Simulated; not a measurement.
Program: an electronic-structure code.

Input:

```yaml
crystal:
  lattice:
    - [-2.44575, 4.236163, 5.3885]
    - [4.8915, 0.0, 5.3885]
    - [4.8915, 8.472327, 0.0]
  atoms:
    - { symbol: Si, position: [0.09832685, 0.56391653, 0.94737268] }
    - { symbol: Si, position: [0.40231755, 0.92287734, 0.03936557] }
    - { symbol: Si, position: [0.01228946, -0.01722911, 0.2738976] }
    - { symbol: O, position: [0.32228704, 0.45507694, 0.97288861] }
    - { symbol: O, position: [0.92782785, 0.48152156, 0.09608685] }
    - { symbol: O, position: [0.93340902, 0.17347105, 0.347201] }
    - { symbol: O, position: [0.18496368, 0.03728521, 0.12262387] }
    - { symbol: O, position: [0.58278725, 0.96647844, 0.07816354] }
    - { symbol: O, position: [0.60506968, 0.30396365, 0.12348196] }
    - { symbol: Si, position: [0.08697802, 0.5550682, 0.44534439] }
    - { symbol: Si, position: [0.35817854, 1.09439925, 0.50411715] }
    - { symbol: Si, position: [0.00372188, -0.00203922, 0.78220847] }
    - { symbol: O, position: [0.31290438, 0.39332248, 0.46798815] }
    - { symbol: O, position: [0.92441861, 0.50116639, 0.60071414] }
    - { symbol: O, position: [0.91781272, 0.1973863, 0.8493487] }
    - { symbol: "N", position: [0.19337212, 0.00145986, 0.6338199] }
    - { symbol: O, position: [0.56756994, 1.10987431, 0.54596041] }
    - { symbol: O, position: [0.5456274, 0.3511466, 0.66864542] }
    - { symbol: Si, position: [0.61841563, 0.06558934, 0.18950199] }
    - { symbol: Si, position: [0.90013365, 0.41404037, 0.27376971] }
    - { symbol: Si, position: [0.52864151, 0.376667, 0.50162343] }
    - { symbol: O, position: [0.82754014, 0.9446193, 0.23669011] }
    - { symbol: O, position: [0.434434, 0.04788092, 0.34371972] }
    - { symbol: O, position: [0.6643605, 0.50343884, 0.36196832] }
    - { symbol: O, position: [0.05443508, 0.49355412, 0.31368575] }
    - { symbol: O, position: [0.10550752, 0.7839479, 0.39374854] }
    - { symbol: Si, position: [0.59131377, 0.09924397, 0.72407056] }
    - { symbol: Si, position: [0.89905888, 0.43728028, 0.7824564] }
    - { symbol: Si, position: [0.50422672, 0.50051169, 0.00812717] }
    - { symbol: O, position: [0.81055512, 0.97883601, 0.73614821] }
    - { symbol: O, position: [0.41743267, 0.01652971, 0.85885273] }
    - { symbol: O, position: [0.41863537, 0.68396838, 0.08906957] }
    - { symbol: O, position: [0.67620392, 0.55894059, 0.85502683] }
    - { symbol: O, position: [0.07636393, 0.50276588, 0.80871318] }
    - { symbol: O, position: [0.05021359, 0.80460832, 0.92181918] }
total_charge: 1
basis:
  ecutwfc: 420.0
kpoints:
  mp_grid: { grid: [2, 2, 2] }
hamiltonian:
  xc: pbe
  dispersion: d3bj
  pseudopotentials: { kind: paw, paw: { folder: soft_1 } }
scf:
  occupations: { method: gaussian, width: 0.05 }
  lower_state_search: "off"
  max_iter: 84
neb:
  images: 3
  f_tol: 0.05
  initial_path: idpp
  max_iterations: 8
  optimiser: cg
  final_atoms:
    - { symbol: Si, position: [0.08768751, 0.55881898, 0.95674396] }
    - { symbol: Si, position: [0.41254741, 0.94004139, 0.02483871] }
    - { symbol: Si, position: [0.0279404, 0.00271303, 0.26750469] }
    - { symbol: O, position: [0.31376823, 0.47249508, 0.97664386] }
    - { symbol: O, position: [0.91878519, 0.48899536, 0.10906797] }
    - { symbol: O, position: [0.91925739, 0.18288986, 0.35008219] }
    - { symbol: O, position: [0.22897717, 0.05512881, 0.13547345] }
    - { symbol: O, position: [0.63532421, 0.98943311, 0.0307178] }
    - { symbol: O, position: [0.58531844, 0.31475493, 0.12904471] }
    - { symbol: Si, position: [0.10420704, 0.55651915, 0.44662481] }
    - { symbol: Si, position: [0.47173651, 0.88823699, 0.50225098] }
    - { symbol: Si, position: [-0.13877388, -0.0131346, 0.87344924] }
    - { symbol: O, position: [0.32333092, 0.43602556, 0.47469752] }
    - { symbol: O, position: [0.92740454, 0.50818205, 0.59969558] }
    - { symbol: O, position: [0.90796926, 0.19755047, 0.84440753] }
    - { symbol: "N", position: [0.37824636, -0.29947176, 0.59939073] }
    - { symbol: O, position: [0.56056796, 1.00962145, 0.56333034] }
    - { symbol: O, position: [0.57446832, 0.31178665, 0.64762829] }
    - { symbol: Si, position: [0.64566359, 0.07583981, 0.17497289] }
    - { symbol: Si, position: [0.89127396, 0.42676942, 0.2898716] }
    - { symbol: Si, position: [0.48209017, 0.50475946, 0.52347641] }
    - { symbol: O, position: [0.87441152, 0.98061187, 0.18526059] }
    - { symbol: O, position: [0.48656444, -0.01089074, 0.32529035] }
    - { symbol: O, position: [0.67142718, 0.54068114, 0.37177681] }
    - { symbol: O, position: [0.07117849, 0.48389592, 0.31866358] }
    - { symbol: O, position: [0.0837436, 0.79814739, 0.39090349] }
    - { symbol: Si, position: [0.5793954, 0.0780132, 0.69844167] }
    - { symbol: Si, position: [0.89375734, 0.43982472, 0.77938439] }
    - { symbol: Si, position: [0.49809559, 0.51394984, 0.0088865] }
    - { symbol: O, position: [0.79114229, 0.95529446, 0.74508056] }
    - { symbol: O, position: [0.40234902, 0.02759975, 0.85233064] }
    - { symbol: O, position: [0.43407364, 0.70160595, 0.08477405] }
    - { symbol: O, position: [0.67114638, 0.55876184, 0.85481163] }
    - { symbol: O, position: [0.06654444, 0.48281951, 0.82640794] }
    - { symbol: O, position: [0.03897975, 0.80473017, 0.92117422] }
  order_check: true
```

Run as:

```bash
$ dft run input.yaml --threads 4 --pin off --max-ram 10240MiB --backend cpu --events-out ev --progress --plain --runs-dir out
```

Task: What happens when this is run?

Result: The input was rejected before any iteration.

```
Error: YAML parse error: error: line 60 column 14: unknown variant `cg`, expected one of quadratic_models, fire, lbfgs
  --> <input>:60:14
   |
58 |   initial_path: idpp
59 |   max_iterations: 8
60 |   optimiser: cg
   |              ^ unknown variant `cg`, expected one of quadratic_models, fire, lbfgs
61 |   final_atoms:
62 |     - { symbol: Si, position: [0.08768751, 0.55881898, 0.95674396] }
```

Timing: the PBE-D3(BJ) path search behind this (35 atoms in its input) lasted 0.03 s of wall time on 4 threads of Arm Neoverse V1. The host was shared, and the program was a development build.
